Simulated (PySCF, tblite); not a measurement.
**C₇H₄ClFO: geometry, infrared bands and NMR shifts**

What infrared bands and NMR shifts should C₇H₄ClFO (`O=C(Cl)c1cccc(F)c1`) show?

Programs: tblite 0.8.0 and PySCF 2.14.0, with density-fitted response routines of our own. Each step states its level of theory. These are calculated values for one molecule in the gas phase, unless marked as measured. Atoms are numbered from 0 throughout.

**What was measured.**

G. Saielli, R. Bini, A. Bagno, Computational 19F NMR. 2. Organic compounds, RSC Adv. 2014, ESI (exp. from Berger-Braun-Kalinowski 1994 and Everett 1995) reports: 19F shift of F8 against CFCl3 (phase not stated) -111.3 ppm.

The results are compared with them further down.

## 1. Starting geometry

14 atoms, charge 0, multiplicity 1; geometry from: force field or distance geometry start.

Bonds of the start (Å): O0–C1 1.23, C1–Cl2 1.77, C1–C3 1.50, C3–C4 1.40, C4–C5 1.40, C5–C6 1.39, C6–C7 1.39, C7–F8 1.35, C7–C9 1.38, C9–C3 1.41, C4–H10 1.09, C5–H11 1.08, C6–H12 1.09, C9–H13 1.09.

## 2. Relaxing the molecule with GFN2-xTB

Job settings and geometry (Å):

```
{"job": {"kind": "relax", "xc": "GFN2-xTB", "basis": "xTB"}, "charge": 0, "multiplicity": 1}
O      2.853500     1.282400    -0.265000
C      2.358900     0.196800     0.022000
Cl     3.352900    -1.195800     0.469300
C      0.868400     0.081400     0.001100
C      0.101600     1.197800    -0.334900
C     -1.298000     1.130300    -0.377700
C     -1.932900    -0.060000    -0.060000
C     -1.168600    -1.170000     0.295700
F     -1.788900    -2.325300     0.598800
C      0.211600    -1.123000     0.332800
H      0.587400     2.139200    -0.596100
H     -1.879000     2.004700    -0.647000
H     -3.021900    -0.134400    -0.066000
H      0.754300    -2.024500     0.604700
```

Started as:

```bash
$ OMP_NUM_THREADS=1 python probes_run.py task.json out
```

The driver reads the jobs from task.json and runs them one after another.

Output:

```text
step      E/eV     max force
  0    -826.09059    2.770
  1    -826.15192    2.997
  2    -826.21971    0.593
  3    -826.23980    0.530
  4    -826.25580    0.427
  5    -826.26081    0.306
  6    -826.26657    0.274
  7    -826.26985    0.199
  8    -826.27183    0.134
  9    -826.27274    0.077
 10    -826.27334    0.108
 11    -826.27384    0.091
 12    -826.27432    0.089
 13    -826.27474    0.080
 14    -826.27503    0.053
 15    -826.27521    0.050
 16    -826.27537    0.045
 17    -826.27556    0.066
 18    -826.27579    0.064
 19    -826.27596    0.037
 20    -826.27603    0.015
 21    -826.27605    0.013
 22    -826.27607    0.011
 23    -826.27608    0.007
```

Along the way:

| step | energy from step 0 (eV) | largest force (eV/Å) |
| --- | --- | --- |
| 0 | 0.0000 | 2.7700 |
| 1 | -0.0613 | 2.9969 |
| 2 | -0.1291 | 0.5927 |
| 3 | -0.1492 | 0.5299 |
| 4 | -0.1652 | 0.4265 |
| 5 | -0.1702 | 0.3065 |
| 6 | -0.1760 | 0.2737 |
| 7 | -0.1793 | 0.1991 |
| 8 | -0.1812 | 0.1344 |
| 9 | -0.1821 | 0.0770 |
| 10 | -0.1827 | 0.1080 |
| 11 | -0.1832 | 0.0906 |
| 12 | -0.1837 | 0.0893 |
| 13 | -0.1841 | 0.0799 |
| 14 | -0.1844 | 0.0526 |
| 15 | -0.1846 | 0.0501 |
| 16 | -0.1848 | 0.0449 |
| 17 | -0.1850 | 0.0661 |
| 18 | -0.1852 | 0.0642 |
| 19 | -0.1854 | 0.0366 |
| 20 | -0.1854 | 0.0147 |
| 21 | -0.1855 | 0.0133 |
| 22 | -0.1855 | 0.0112 |
| 23 | -0.1855 | 0.0072 |

Close pairs (by a distance rule), those that changed most:

| bond | before (Å) | after (Å) | change (Å) |
| --- | --- | --- | --- |
| O0–C1 | 1.227 | 1.189 | -0.038 |
| C1–C3 | 1.495 | 1.469 | -0.027 |
| C4–C5 | 1.402 | 1.382 | -0.020 |
| C3–C9 | 1.411 | 1.393 | -0.018 |
| C6–H12 | 1.092 | 1.078 | -0.013 |
| C4–H10 | 1.091 | 1.079 | -0.012 |
| C9–H13 | 1.087 | 1.078 | -0.009 |
| C6–C7 | 1.394 | 1.385 | -0.008 |

The next job starts from the end point, and lists it.

## 3. Harmonic vibrations with GFN2-xTB

Job settings and geometry (Å):

```
{"job": {"kind": "ir", "xc": "GFN2-xTB", "basis": "xTB"}, "charge": 0, "multiplicity": 1}
O      2.913797     1.245622    -0.254980
C      2.315000     0.252595     0.009717
Cl     3.220912    -1.197754     0.462978
C      0.856429     0.082146     0.005391
C      0.091816     1.199644    -0.343386
C     -1.287381     1.121899    -0.370660
C     -1.925925    -0.065548    -0.052457
C     -1.155173    -1.164326     0.290952
F     -1.771947    -2.317944     0.600115
C      0.224726    -1.116941     0.326927
H      0.601166     2.118379    -0.589299
H     -1.871847     1.987493    -0.640313
H     -3.000896    -0.151501    -0.066240
H      0.788644    -1.994236     0.599089
```

Output:

```text
mode    cm-1     km/mol
  1      24.4      2.20
  2     134.1      1.89
  3     150.9      3.27
  4     223.5      1.89
  5     304.1      5.06
  6     360.6      0.43
  7     389.1      0.25
  8     432.5      1.59
  9     476.0      0.29
 10     486.3      2.64
 11     493.8      3.09
 12     629.1      1.86
 13     656.0     53.27
 14     674.0     21.51
 15     795.2    149.34
 16     804.1     37.51
 17     877.1      1.25
 18     905.8      0.07
 19     929.2      0.01
 20     963.9     88.93
 21     994.0      4.50
 22    1112.0      0.44
 23    1129.6     91.46
 24    1175.3      2.84
 25    1232.4     65.94
 26    1248.1    147.78
 27    1331.4      0.80
 28    1431.4     56.57
 29    1447.8     64.03
 30    1576.5     32.49
 31    1586.5      8.49
 32    1787.9    374.86
 33    3100.1      4.66
 34    3109.3      3.51
 35    3115.7      7.04
 36    3121.0      1.71
```

The strongest bands and the atoms that carry them (share of the mass-weighted mode):

| cm⁻¹ | km/mol | atoms |
| --- | --- | --- |
| 795 | 149.3 | C1 46 %, C5 21 %, F8 10 % |
| 964 | 88.9 | C1 17 %, C9 17 %, F8 11 %, C6 11 % |
| 1130 | 91.5 | H13 52 %, C3 13 %, H10 11 % |
| 1232 | 65.9 | C3 26 %, H13 18 %, H11 16 %, H10 16 % |
| 1248 | 147.8 | C7 31 %, H11 14 %, C3 12 % |
| 1431 | 56.6 | C3 26 %, C7 23 %, C9 10 % |
| 1448 | 64.0 | C5 22 %, C7 14 %, C3 13 %, H11 11 % |
| 1788 | 374.9 | C1 60 %, O0 39 % |

## 4. Nuclear shieldings: PBE0/pcSseg-1

Settings changed since step 3:

```diff
@@ -1,2 +1,2 @@
-{"job": {"kind": "ir", "xc": "GFN2-xTB", "basis": "xTB"}, "charge": 0, "multiplicity": 1}
+{"job": {"kind": "nmr", "xc": "PBE0", "basis": "pcSseg-1"}, "charge": 0, "multiplicity": 1}
 O      2.913797     1.245622    -0.254980
```

With the program's defaults for keys left out, this is: GIAO PBE0/pcSseg-1 NMR shielding, non-relativistic, gas phase.

Output:

```text
coarse grid: 13880 points
cycle   1  E = -903.4850687896  dE =  1.982e+00  |g| = 9.010e-01  |ddm| = 3.942e+00
cycle   2  E = -902.9287907951  dE =  5.563e-01  |g| = 1.939e+00  |ddm| = 2.677e+00
cycle   3  E = -903.6303663081  dE = -7.016e-01  |g| = 2.430e-01  |ddm| = 2.089e+00
cycle   4  E = -903.6418842692  dE = -1.152e-02  |g| = 9.196e-02  |ddm| = 3.422e-01
cycle   5  E = -903.6434461300  dE = -1.562e-03  |g| = 1.967e-02  |ddm| = 9.545e-02
cycle   6  E = -903.6435317566  dE = -8.563e-05  |g| = 6.305e-03  |ddm| = 2.871e-02
cycle   7  E = -903.6435394786  dE = -7.722e-06  |g| = 2.450e-03  |ddm| = 8.215e-03
final grid: 134504 points
cycle   8  E = -903.7178221871  dE = -1.857e-05  |g| = 1.369e-02  |ddm| = 5.051e-02
cycle   9  E = -903.7177100284  dE =  1.122e-04  |g| = 2.782e-02  |ddm| = 3.926e-02
cycle  10  E = -903.7178582185  dE = -1.482e-04  |g| = 2.395e-03  |ddm| = 2.741e-02
cycle  11  E = -903.7178594028  dE = -1.184e-06  |g| = 5.578e-04  |ddm| = 2.656e-03
cycle  12  E = -903.7178594473  dE = -4.451e-08  |g| = 1.541e-04  |ddm| = 6.237e-04
cycle  13  E = -903.7178594511  dE = -3.770e-09  |g| = 2.885e-05  |ddm| = 1.757e-04
cycle  14  E = -903.7178594513  dE = -1.469e-10  |g| = 1.018e-05  |ddm| = 4.450e-05
converged SCF energy = -903.7178594513

GIAO shielding tensors (ppm)
atom      isotropic    diamagn.    paramagn.     s11        s22        s33       span
  0 O     -234.458     396.818    -631.276   -627.594   -342.739    266.960    894.554
  1 C       10.838     243.783    -232.946    -88.097     43.260     77.350    165.447
  2 Cl     540.750    1145.703    -604.953    135.076    537.232    949.942    814.865
  3 C       48.238     262.988    -214.750    -37.968     34.886    147.797    185.765
  4 C       53.959     250.675    -196.716    -50.018     29.958    181.938    231.957
  5 C       51.106     255.485    -204.379    -55.156     32.426    176.048    231.204
  6 C       57.558     256.425    -198.867    -32.179     37.087    167.767    199.946
  7 C       14.286     251.408    -237.123    -71.803     30.344     84.316    156.119
  8 F      283.353     476.468    -193.115    202.371    294.084    353.605    151.234
  9 C       59.003     250.967    -191.964    -17.638     31.190    163.458    181.096
 10 H       23.445      32.158      -8.714     19.124     23.668     27.542      8.418
 11 H       23.924      30.242      -6.318     20.320     24.770     26.683      6.363
 12 H       24.043      29.257      -5.214     20.693     24.256     27.180      6.488
 13 H       23.277      30.216      -6.938     18.195     21.913     29.724     11.530
```

It took 42 s on 1 thread, shared host.

Shifts follow as δ = σ(reference) − σ, with reference shieldings (ppm) from runs at the same level and on the same kind of geometry: 1H TMS 31.72, 13C TMS 186.9, 19F CFCl3 170.9, 17O H2O 336.1, 35Cl HCl 950. The references are single molecules in the gas phase, so shifts against H2O, NH3, PH3, H3PO4 or CFCl3 are not on the usual liquid scales and can be off by tens of ppm.

```
atoms                       environment  σ (ppm)  δ (ppm)  δ scaled to CDCl3  measured
   C1                   carbonyl carbon     10.8    176.1              169.9         –
   C7  aromatic carbon bearing fluorine     14.3    172.6              166.6         –
   C3       substituted aromatic carbon     48.2    138.7              133.4         –
   C5                       aromatic CH     51.1    135.8              130.6         –
   C4                       aromatic CH     54.0    133.0              127.9         –
   C6                       aromatic CH     57.6    129.4              124.3         –
   C9                       aromatic CH     59.0    127.9              122.9         –
  H13        hydrogen on an aromatic CH    23.28     8.44               8.06         –
  H10        hydrogen on an aromatic CH    23.44     8.27               7.90         –
  H11        hydrogen on an aromatic CH    23.92     7.79               7.45         –
  H12        hydrogen on an aromatic CH    24.04     7.67               7.34         –
   O0                   carbonyl oxygen   -234.5    570.5                  –         –
  Cl2              chlorine bonded to C      541      409                  –         –
   F8                     aryl fluorine    283.4   -112.4                  –    -111.3
```

The scaled column applies a straight-line fit of computed shieldings to shifts measured in CDCl3, with any fitted terms for Cl, Br or S neighbours, and one for carbons that bear F (root-mean-square error 0.16 ppm for H, 1.9 ppm for C).

Measured values: G. Saielli, R. Bini, A. Bagno, Computational 19F NMR. 2. Organic compounds, RSC Adv. 2014, ESI (exp. from Berger-Braun-Kalinowski 1994 and Everett 1995), against CFCl3.

The run also stored atomic charges by several schemes (e):

```csv
atoms,Mulliken,IAO,Hirshfeld,ESP fit
O0,-0.30,-0.36,-0.20,-0.35
C1,0.39,0.36,0.17,0.35
Cl2,-0.13,-0.08,-0.04,-0.13
C3,-0.35,-0.06,-0.02,0.24
C4,0.04,-0.13,-0.04,-0.26
C5,-0.06,-0.14,-0.03,-0.05
C6,-0.11,-0.17,-0.04,-0.37
C7,0.34,0.30,0.10,0.52
F8,-0.28,-0.26,-0.08,-0.21
C9,0.00,-0.17,-0.06,-0.51
```

Mayer bond orders: O0–C1 2.05, C1–Cl2 0.99, C1–C3 0.97, C3–C4 1.39, C4–C5 1.45, C5–C6 1.40, C6–C7 1.43, C7–F8 0.88, C7–C9 1.43, C9–C3 1.32.

Ring of atoms C3, C4, C5, C6, C7, C9: NICS(0) -10.2, NICS(1) -11.4, NICS(1)zz -27.0 ppm (means of both faces).

## 5. Results

```
                                 quantity                                                value
strongest single infrared mode (GFN2-xTB)                                1788 cm⁻¹, 375 km/mol
             zero-point energy (GFN2-xTB)                                        56.1 kcal/mol
   13C shifts against TMS (PBE0/pcSseg-1)  176.1, 172.6, 138.7, 135.8, 133.0, 129.4, 127.9 ppm
    1H shifts against TMS (PBE0/pcSseg-1)                           8.44, 8.27, 7.79, 7.67 ppm
   17O shifts against H2O (PBE0/pcSseg-1)                                            570.5 ppm
  35Cl shifts against HCl (PBE0/pcSseg-1)                                              409 ppm
 19F shifts against CFCl3 (PBE0/pcSseg-1)                                           -112.4 ppm
 measured, and computed on the same scale                              F8 δ -111.3, -112.4 ppm
```

In words: Over 23 steps the energy fell by 0.185 eV; of the close pairs, O0–C1 changed most, 1.227 to 1.189 Å. No mode is imaginary among the 36: a minimum at this level. The strongest single mode, at 1788 cm⁻¹, moves mainly C1 and O0. GFN2-xTB is a fitted tight-binding method: band positions and strengths are rough. Its intensities can rank the bands wrongly. At PBE0/pcSseg-1: The largest span, 895 ppm, is at O0, where the paramagnetic term is -631 ppm. The one measured 19F shift is missed by -1.1 ppm (computed less measured, unscaled). Vibration, temperature and solvent are missing from the calculation, and it holds one conformer, so part of the miss against the measured shifts is not the functional's. NICS(1)zz of -27 ppm above the planar ring from C3 marks a diatropic (aromatic) ring current.
